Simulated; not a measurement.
# RuSe2: vibrations at Γ and dielectric response, part 2 of 2

Plane waves.

## Step 3: Dielectric tensor and Born charges, r2SCAN

This run takes the cell relaxed with r2SCAN (a = 5.971 Å).

The input, input.yaml:

```yaml
crystal:
  lattice:
    - [5.9707945469, 0.0, 0.0]
    - [0.0, 5.9707945469, 0.0]
    - [0.0, 0.0, 5.9707945469]
  atoms:
    - { symbol: Ru, position: [0.0, 0.5, 0.5] }
    - { symbol: Ru, position: [0.5, 0.5, 0.0] }
    - { symbol: Ru, position: [0.5, 0.0, 0.5] }
    - { symbol: Ru, position: [0.0, 0.0, 0.0] }
    - { symbol: Se, position: [0.3802499901, 0.1197500099, 0.8802499901] }
    - { symbol: Se, position: [0.1197500099, 0.8802499901, 0.3802499901] }
    - { symbol: Se, position: [0.8802499901, 0.3802499901, 0.1197500099] }
    - { symbol: Se, position: [0.6197500099, 0.6197500099, 0.6197500099] }
    - { symbol: Se, position: [0.3802499901, 0.3802499901, 0.3802499901] }
    - { symbol: Se, position: [0.1197500099, 0.6197500099, 0.8802499901] }
    - { symbol: Se, position: [0.8802499901, 0.1197500099, 0.6197500099] }
    - { symbol: Se, position: [0.6197500099, 0.8802499901, 0.1197500099] }
kpoints:
  mp_grid: { grid: [4, 4, 4] }
hamiltonian:
  xc: r2scan
scf:
  occupations: { method: fixed }
dielectric: {}
```

Launch:

```sh
$ dft run input.yaml --threads 4 --pin off --max-ram 7372MiB --backend cpu --events-out ev --progress --plain --runs-dir out
```

The log of the run:

```text
Warning: RAYON_NUM_THREADS=4 ignored (pool sized by the plan → 4); use --threads N
Engine: dft, aarch64-unknown-linux-gnu
Pseudopotentials: kind: paw
Pseudopotential: Ru, paw, valence charge 16, recommended cutoff 500 eV (meta_gga), Ru.paw
Pseudopotential: Se, paw, valence charge 16, recommended cutoff 500 eV (meta_gga), Se.paw
Functional definition: r2SCAN
  parameter k0 = 0.174
  parameter k1 = 0.065
  parameter a1 = 4.9479
  exchange = r2scan_x(k0 = k0, k1 = k1, a1 = a1)
  correlation = r2scan_c
Crystal: 12 atoms, lattice volume = 212.861 Å³
Basis set: ecut = 500 eV, 5449 PW (Γ), exchange–correlation on 192×192×192 points (64 copies of the dense FFT grid, shifted against one another)
Bands: 116, of which v1, the nominal top of the filled ones, is band 96 counted from 1 (95 counted from 0)
Symmetry: 24 space group operations
k-points: 27 of 64 (irreducible under 4 space group operations, time reversal used)
Non-local potential: Ru, projectors of the file, l = 0: 3, l = 1: 2, l = 2: 2, l = 3: 1
Non-local potential: Se, projectors of the file, l = 0: 2, l = 1: 2, l = 2: 3, l = 3: 1
PAW form: soft (Blöchl's): semilocal exchange-correlation on the pseudo side does not see the compensation charge
PAW frozen core: Ru, regenerated for the run's functional (the file was generated under x = pbe(κ = 0.804, μ = 0.2195149727645171), c = pbe(β = 0.06672455060314922))
PAW frozen core: Se, regenerated for the run's functional (the file was generated under x = pbe(κ = 0.804, μ = 0.2195149727645171), c = pbe(β = 0.06672455060314922))
PAW one-centre angular grid: Ru, 590 points (default); XC on 160 Gauss nodes
PAW one-centre angular grid: Se, 590 points (default); XC on 160 Gauss nodes
Initial density: superposition of atomic densities (neutral atoms: chi_scale 0, normalization atom), corrected by the library's trained network
Initial wavefunctions: pseudopotential atomic-orbital guess
Functional: x = r2scan, c = r2scan; τ floored in thin density (d = 2e-4 eV/Å³)
SCF iter   1: F=—  HF=-67393.953126 eV  |F-HF|=—  |Δ(HF+E_count)|=         —  Δρ=7.73e-3  dr2=4.99e-2  dr2_τ=2.30e-1  ethr=1.77e-3  ⟨swp⟩=4.7  Hψ=9162  notcnv=0  defer=399
preconditioner: auto → Resta (q_TF=auto, 2.682 Å⁻¹)  ε∞=6.2  [insulator: Δε(μ)=0.511 eV  Ē_g=10.029 eV  n_scr=80 (ndim 8)  ℏωp=22.8 eV  f_vac=0.000  ε∞_Penn≈6.2]
SCF iter   2: F=—  HF=-67394.123069 eV  |F-HF|=—  |Δ(HF+E_count)|=   1.70e-1  Δρ=4.86e-3  dr2=2.37e-2  dr2_τ=2.78e-3  ethr=2.60e-5  ⟨swp⟩=2.0  Hψ=6280  notcnv=0  defer=470
SCF iter   3: F=—  HF=-67394.125828 eV  |F-HF|=—  |Δ(HF+E_count)|=   2.76e-3  Δρ=2.77e-3  dr2=6.80e-3  dr2_τ=4.85e-4  ethr=1.24e-5  ⟨swp⟩=2.0  Hψ=3594  notcnv=0  defer=470
SCF iter   4: F=—  HF=-67394.127892 eV  |F-HF|=—  |Δ(HF+E_count)|=   2.06e-3  Δρ=3.72e-4  dr2=3.83e-4  dr2_τ=4.40e-5  ethr=3.54e-6  ⟨swp⟩=2.0  Hψ=3903  notcnv=0  defer=470
SCF iter   5: F=—  HF=-67394.127898 eV  |F-HF|=—  |Δ(HF+E_count)|=   5.87e-6  Δρ=1.80e-4  dr2=2.66e-5  dr2_τ=2.22e-6  ethr=2.00e-7  ⟨swp⟩=2.0  Hψ=5244  notcnv=0  defer=372
SCF iter   6: F=—  HF=-67394.127902 eV  |F-HF|=—  |Δ(HF+E_count)|=   3.61e-6  Δρ=4.01e-5  dr2=4.62e-6  dr2_τ=3.15e-7  ethr=1.38e-8  ⟨swp⟩=2.0  Hψ=5059  notcnv=0  defer=372
SCF iter   7: F=—  HF=-67394.127787 eV  |F-HF|=—  |Δ(HF+E_count)|=   1.15e-4  Δρ=7.13e-6  dr2=6.21e-8  dr2_τ=5.60e-9  ethr=2.41e-9  ⟨swp⟩=3.0  Hψ=5244  notcnv=0  defer=372
SCF iter   8: F=—  HF=-67394.127787 eV  |F-HF|=—  |Δ(HF+E_count)|=   7.04e-8  Δρ=1.59e-6  dr2=4.35e-9  dr2_τ=4.01e-10  ethr=3.24e-11  ⟨swp⟩=2.0  Hψ=4164  notcnv=0  defer=372
SCF iter   9: F=—  HF=-67394.127787 eV  |F-HF|=—  |Δ(HF+E_count)|=   3.27e-9  Δρ=2.50e-7  dr2=1.15e-10  dr2_τ=6.52e-12  ethr=2.27e-12  ⟨swp⟩=2.0  Hψ=3840  notcnv=0  defer=372
SCF iter  10: F=-67394.127787 eV  HF=-67394.127787 eV  |F-HF|=0.00e0  |Δ(HF+E_count)|=  1.16e-10  Δρ=5.25e-8  dr2=6.63e-12  dr2_τ=2.69e-13  ethr=1.00e-12  ⟨swp⟩=7.7  Hψ=10650  notcnv=0
SCF 1 converged in 10 iterations: F = -67394.127787 eV  dr2 = 6.63e-12
DFPT response loops at Γ: preconditioner auto → Resta (q_TF=auto, 2.682 Å⁻¹)  ε∞=10.6 (no band partly filled); β = 1.00, the filter's whole step (`scf.mixing.beta` (0.50) is not read by the response loops at its default; to damp them type it under 1.00, their step now; it binds the ground state too); Broyden in place of MSR1
```

Run time: 4 min. Hardware: 4 threads of Arm Neoverse N1, shared host.

The run was cut off at its time limit, and its values are not used.

## Step 4: Field response with PBE

input.yaml, as its differences from that of step 3:

```diff
@@ -21,3 +21,3 @@
 hamiltonian:
-  xc: r2scan
+  xc: pbe
 scf:
```

Launch:

```sh
$ dft run input.yaml --threads 4 --pin off --max-ram 7372MiB --backend cpu --events-out ev --progress --plain --runs-dir out
```

The log of the run:

```text
Warning: RAYON_NUM_THREADS=4 ignored (pool sized by the plan → 4); use --threads N
[... 4 set-up lines as earlier in the session ...]
Functional definition: PBE
  parameter kappa = 0.804
  parameter beta = 0.06672455060314922
  exchange = pbe_x(kappa = kappa, mu = beta*pi^2/3)
  correlation = pbe_c(beta = beta)
Crystal: 12 atoms, lattice volume = 212.861 Å³
Basis set: ecut = 420 eV, 4139 PW (Γ), exchange–correlation on 80×80×80 points (8 copies of the dense FFT grid, shifted against one another)
Bands: 116, of which v1, the nominal top of the filled ones, is band 96 counted from 1 (95 counted from 0)
[... 1 set-up line as earlier in the session ...]
k-points: 27 of 64 (irreducible under 4 space group operations, time reversal used)
[... 7 set-up lines as earlier in the session ...]
Functional: x = pbe(κ = 0.804, μ = 0.2195149727645171), c = pbe(β = 0.06672455060314922)
SCF iter   1: F=—  HF=-67272.348975 eV  |F-HF|=—  |Δ(HF+E_count)|=         —  Δρ=1.80e-3  dr2=2.18e-3  ethr=1.77e-3  ⟨swp⟩=4.6  Hψ=9095  notcnv=0  defer=428
preconditioner: auto → Resta (q_TF=auto, 2.682 Å⁻¹)  ε∞=6.8  [insulator: Δε(μ)=0.391 eV  Ē_g=9.475 eV  n_scr=80 (ndim 8)  ℏωp=22.8 eV  f_vac=0.000  ε∞_Penn≈6.8]
SCF iter   2: F=—  HF=-67272.354797 eV  |F-HF|=—  |Δ(HF+E_count)|=   5.82e-3  Δρ=9.93e-4  dr2=6.60e-4  ethr=1.14e-6  ⟨swp⟩=2.1  Hψ=6290  notcnv=0  defer=470
SCF iter   3: F=—  HF=-67272.355597 eV  |F-HF|=—  |Δ(HF+E_count)|=   8.00e-4  Δρ=3.36e-4  dr2=2.79e-4  ethr=3.44e-7  ⟨swp⟩=2.0  Hψ=3879  notcnv=0  defer=462
SCF iter   4: F=—  HF=-67272.355605 eV  |F-HF|=—  |Δ(HF+E_count)|=   8.57e-6  Δρ=8.84e-5  dr2=1.53e-5  ethr=1.46e-7  ⟨swp⟩=2.0  Hψ=3606  notcnv=0  defer=378
SCF iter   5: F=—  HF=-67272.355604 eV  |F-HF|=—  |Δ(HF+E_count)|=   1.56e-6  Δρ=3.83e-5  dr2=2.10e-6  ethr=7.96e-9  ⟨swp⟩=2.0  Hψ=5346  notcnv=0  defer=378
SCF iter   6: F=—  HF=-67272.355605 eV  |F-HF|=—  |Δ(HF+E_count)|=   1.43e-6  Δρ=1.06e-5  dr2=2.59e-7  ethr=1.09e-9  ⟨swp⟩=2.0  Hψ=5193  notcnv=0  defer=378
SCF iter   7: F=—  HF=-67272.355605 eV  |F-HF|=—  |Δ(HF+E_count)|=   5.59e-8  Δρ=4.08e-6  dr2=2.87e-8  ethr=1.35e-10  ⟨swp⟩=2.0  Hψ=5238  notcnv=0  defer=378
SCF iter   8: F=—  HF=-67272.355605 eV  |F-HF|=—  |Δ(HF+E_count)|=   2.22e-8  Δρ=1.12e-6  dr2=2.51e-9  ethr=1.49e-11  ⟨swp⟩=2.0  Hψ=3834  notcnv=0  defer=378
SCF iter   9: F=—  HF=-67272.355605 eV  |F-HF|=—  |Δ(HF+E_count)|=  1.46e-11  Δρ=3.42e-7  dr2=1.38e-10  ethr=1.31e-12  ⟨swp⟩=2.0  Hψ=3618  notcnv=0  defer=378
SCF iter  10: F=-67272.355605 eV  HF=-67272.355605 eV  |F-HF|=1.46e-11  |Δ(HF+E_count)|=  1.46e-11  Δρ=3.45e-8  dr2=2.42e-12  ethr=1.00e-12  ⟨swp⟩=8.0  Hψ=10579  notcnv=0
SCF 1 converged in 10 iterations: F = -67272.355605 eV  dr2 = 2.42e-12
DFPT response loops at Γ: preconditioner auto → Resta (q_TF=auto, 2.682 Å⁻¹)  ε∞=12.5 (no band partly filled); β = 1.00, the filter's whole step (`scf.mixing.beta` (0.50) is not read by the response loops at its default; to damp them type it under 1.00, their step now; it binds the ground state too); Broyden in place of MSR1
── the response to a field inside a basis, on 8×8×8 k-points: an SCF that follows is theirs, and a resumed run solves both again ──
Bands: 97, of which v1, the nominal top of the filled ones, is band 96 counted from 1 (95 counted from 0)
k-points: 24 of 512
[... 2 set-up lines as earlier in the session ...]
Eigensolver: Dense (24 Hₖ)
SCF iter   1: F=—  HF=-67271.283770 eV  |F-HF|=—  |Δ(HF+E_count)|=         —  Δρ=5.83e-4  dr2=2.95e-4  ethr=1.00e-1
preconditioner: auto → Resta (q_TF=auto, 2.682 Å⁻¹)  ε∞=14.2  [insulator: Δε(μ)=0.514 eV  Ē_g=6.277 eV  n_scr=80 (ndim 8)  ℏωp=22.8 eV  f_vac=0.000  ε∞_Penn≈14.2]
SCF iter   2: F=—  HF=-67271.284044 eV  |F-HF|=—  |Δ(HF+E_count)|=   2.75e-4  Δρ=3.49e-4  dr2=1.20e-4  ethr=1.54e-7
SCF iter   3: F=—  HF=-67271.284213 eV  |F-HF|=—  |Δ(HF+E_count)|=   1.69e-4  Δρ=1.15e-4  dr2=3.85e-5  ethr=6.25e-8
SCF iter   4: F=—  HF=-67271.284212 eV  |F-HF|=—  |Δ(HF+E_count)|=   1.37e-6  Δρ=3.27e-5  dr2=1.84e-6  ethr=2.01e-8
SCF iter   5: F=-67271.284213 eV  HF=-67271.284213 eV  |F-HF|=4.95e-9  |Δ(HF+E_count)|=   9.38e-7  Δρ=5.27e-6  dr2=8.38e-8  ethr=9.56e-10
SCF 1 converged in 5 iterations: F = -67271.284213 eV  dr2 = 8.38e-8
DFPT response loops at Γ: preconditioner auto → Resta (q_TF=auto, 2.682 Å⁻¹)  ε∞=10.8 (no band partly filled); β = 1.00, the filter's whole step (`scf.mixing.beta` (0.50) is not read by the response loops at its default; to damp them type it under 1.00, their step now; it binds the ground state too); Broyden in place of MSR1
Step cancelled. What follows is not a result of the run: it is the report of the run's own solve, on kpoints, which converged after 10 SCF iterations.
Free energy (F): -67272.355605 eV
Harris-Foulkes:  -67272.355605 eV  (|F-HF|=1.46e-11)
Internal energy: -67272.355605 eV  (E = F + TS)
E sigma→0 (E₀):  -67272.355605 eV
Fermi energy:    14.090130 eV
--- Per-component energies (eV) ---
  E_band       = -3098.103574
  E_kinetic    = 3016.940674
  E_local      = -22861.643853  (includes V_loc(G=0)·N_el)
  E_nonlocal   = -3373.575346
  E_hartree    = 10512.532592
  E_xc         = -1598.690045
  E_vxc        = -1747.201012  (∫ρ·V_xc dr)
  E_paw        = -29147.275762  (= ΣΔE_a)
  E_vpaw       = 842.316465  (= ΣTr[D̂ρ^β])
  E_aug_tail   = -0.005563  (compensation charges beyond the density's cutoff)
  E_ewald      = -23820.638301
  E_smearing   = -0.000000  (= −TS)
  E_closure    = 0.000000  (closes the sum)
  Σ components = -67272.355605   (vs F -67272.355605, Δ=0.00e0)
--- Band table (eV; the first three rows and the last of 27) ---
  k-point 0: bands = ["-57.6195", "-57.6191", "-57.6191", "-57.6191", "-34.0251", "-34.0251", "-34.0251", "-34.0239", "-33.9754", "-33.9743", "-33.9743", "-33.9743", "-33.9660", "-33.9660", "-33.9660", "-33.9651", "-33.9651", "-33.9643", "-33.9643", "-33.9643", "-33.9501", "-33.9501", "-33.9500", "-33.9500", "-33.9500", "-33.9493", "-33.9493", "-33.9493", "-33.8479", "-33.8479", "-33.8479", "-33.8471", "-33.8471", "-33.8471", "-33.8464", "-33.8464", "-33.8459", "-33.8459", "-33.8459", "-33.8458", "-33.8458", "-33.8455", "-33.8455", "-33.8455", "-27.7520", "-27.7520", "-27.7520", "-27.7454", "-27.7454", "-27.7436", "-27.7436", "-27.7436", "-27.5102", "-27.5067", "-27.5067", "-27.5067", "-1.4254", "0.0563", "0.0563", "0.0563", "1.8527", "1.8527", "1.8527", "2.7543", "8.0548", "8.0548", "8.0548", "9.4119", "9.4119", "9.4119", "9.5643", "9.5643", "9.5643", "10.2367", "10.2367", "10.2443", "10.2443", "10.4457", "10.4457", "10.4457", "10.5994", "12.3667", "12.3667", "12.3667", "12.7852", "12.7852", "12.7852", "13.2755", "13.2755", "13.4500", "13.4500", "13.4500", "13.7411", "13.7411", "13.7411", "13.7718", "14.4767", "15.9485", "15.9485", "15.9485", "16.5387", "16.5387", "16.5387", "18.4282", "18.4282", "18.4282", "18.9302", "18.9302", "20.7118", "21.1188", "21.1188", "21.1188", "22.5214", "22.5214", "22.5214", "23.0670"]
  k-point 1: bands = ["-57.6194", "-57.6192", "-57.6191", "-57.6191", "-34.0252", "-34.0252", "-34.0251", "-34.0242", "-33.9751", "-33.9743", "-33.9741", "-33.9741", "-33.9658", "-33.9658", "-33.9657", "-33.9652", "-33.9649", "-33.9645", "-33.9644", "-33.9644", "-33.9502", "-33.9501", "-33.9501", "-33.9501", "-33.9500", "-33.9495", "-33.9495", "-33.9494", "-33.8482", "-33.8477", "-33.8477", "-33.8476", "-33.8470", "-33.8469", "-33.8466", "-33.8464", "-33.8463", "-33.8462", "-33.8460", "-33.8460", "-33.8454", "-33.8453", "-33.8452", "-33.8452", "-27.7511", "-27.7511", "-27.7511", "-27.7464", "-27.7452", "-27.7445", "-27.7445", "-27.7439", "-27.5097", "-27.5072", "-27.5067", "-27.5067", "-1.2373", "-0.1882", "0.1141", "0.1210", "1.8262", "1.8482", "1.8840", "2.5060", "8.0563", "8.1111", "8.2337", "8.8186", "9.0239", "9.3230", "9.4503", "9.6210", "9.8220", "10.0340", "10.0509", "10.1461", "10.4548", "10.5538", "10.8419", "11.1745", "11.3289", "11.6938", "11.7043", "12.5357", "12.8717", "13.0682", "13.1859", "13.3440", "13.3493", "13.4004", "13.4432", "13.4858", "13.6422", "13.7933", "13.9043", "13.9824", "15.0952", "15.7433", "16.0041", "16.1156", "16.2556", "16.4816", "16.7925", "17.6596", "18.0854", "18.1799", "18.2453", "18.6922", "20.7785", "21.0240", "21.1969", "21.3612", "21.5584", "22.0431", "22.4209", "22.7989"]
  k-point 2: bands = ["-57.6193", "-57.6193", "-57.6191", "-57.6191", "-34.0254", "-34.0254", "-34.0248", "-34.0248", "-33.9745", "-33.9745", "-33.9739", "-33.9739", "-33.9655", "-33.9655", "-33.9654", "-33.9654", "-33.9647", "-33.9647", "-33.9646", "-33.9646", "-33.9502", "-33.9502", "-33.9500", "-33.9500", "-33.9498", "-33.9498", "-33.9495", "-33.9495", "-33.8482", "-33.8482", "-33.8472", "-33.8472", "-33.8469", "-33.8469", "-33.8468", "-33.8468", "-33.8464", "-33.8464", "-33.8461", "-33.8461", "-33.8451", "-33.8451", "-33.8450", "-33.8450", "-27.7499", "-27.7499", "-27.7487", "-27.7487", "-27.7457", "-27.7457", "-27.7445", "-27.7445", "-27.5085", "-27.5085", "-27.5068", "-27.5068", "-0.7437", "-0.7437", "0.1833", "0.1833", "1.8289", "1.8289", "2.0857", "2.0857", "8.0055", "8.0055", "8.4405", "8.4405", "8.9155", "8.9155", "9.7987", "9.7987", "9.8815", "9.8815", "10.4903", "10.4903", "10.6435", "10.6435", "10.9452", "10.9452", "11.3902", "11.3902", "12.0253", "12.0253", "12.8426", "12.8426", "13.3498", "13.3498", "13.4085", "13.4085", "13.6286", "13.6286", "13.9119", "13.9119", "14.0901", "14.0901", "15.8332", "15.8332", "15.9609", "15.9609", "16.8775", "16.8775", "16.8929", "16.8929", "17.2515", "17.2515", "18.2670", "18.2670", "20.2741", "20.2741", "20.9719", "20.9719", "22.0040", "22.0040", "22.5876", "22.5876"]
  k-point 26: bands = ["-57.6192", "-57.6192", "-57.6192", "-57.6192", "-34.0257", "-34.0257", "-34.0257", "-34.0257", "-33.9736", "-33.9736", "-33.9736", "-33.9736", "-33.9656", "-33.9656", "-33.9656", "-33.9656", "-33.9640", "-33.9640", "-33.9640", "-33.9640", "-33.9503", "-33.9503", "-33.9503", "-33.9503", "-33.9500", "-33.9500", "-33.9500", "-33.9500", "-33.8485", "-33.8485", "-33.8485", "-33.8485", "-33.8476", "-33.8476", "-33.8476", "-33.8476", "-33.8452", "-33.8452", "-33.8452", "-33.8452", "-33.8446", "-33.8446", "-33.8446", "-33.8446", "-27.7514", "-27.7514", "-27.7514", "-27.7514", "-27.7432", "-27.7432", "-27.7432", "-27.7432", "-27.5076", "-27.5076", "-27.5076", "-27.5076", "-0.0122", "-0.0122", "-0.0122", "-0.0122", "1.4658", "1.4658", "1.4658", "1.4658", "8.1885", "8.1885", "8.1885", "8.1885", "9.5826", "9.5826", "9.5826", "9.5826", "9.7259", "9.7259", "9.7259", "9.7259", "12.3228", "12.3228", "12.3228", "12.3228", "12.4971", "12.4971", "12.4971", "12.4971", "12.6330", "12.6330", "12.6330", "12.6330", "12.7390", "12.7390", "12.7390", "12.7390", "13.4254", "13.4254", "13.4254", "13.4254", "15.6800", "15.6800", "15.6800", "15.6800", "17.4288", "17.4288", "17.4288", "17.4288", "17.5907", "17.5907", "17.5907", "17.5907", "21.0255", "21.0255", "21.0255", "21.0255", "22.2631", "22.2631", "22.2631", "22.2631"]
End of that report.
Error: SIGTERM received: cancelled by the caller ahead of an NSCF pass
```

Run time: 3.9 min. Hardware: 4 threads of Arm Neoverse N1, shared host.

The run was cut off at its time limit, and its values are not used.

## Step 5: What came out

What follows sums up all 2 parts.

| quantity | value |
| --- | --- |
| ε∞, PBEsol at the PBEsol cell | 19.22 |
| Born charges (mean of the diagonal), PBEsol | Ru -5.21, Se +2.61 e |
| optical modes | 135 to 283 cm⁻¹ |
| highest mode with the LO–TO term | 316 cm⁻¹ |
| static dielectric constant | 25.5 |

A mean ε∞ of 19.2 (PBEsol) means a refractive index near 4.38 below the gap. The ions raise the dielectric constant from 19.2 to 25.5. No mode at Γ is imaginary; other wave vectors weren't computed.
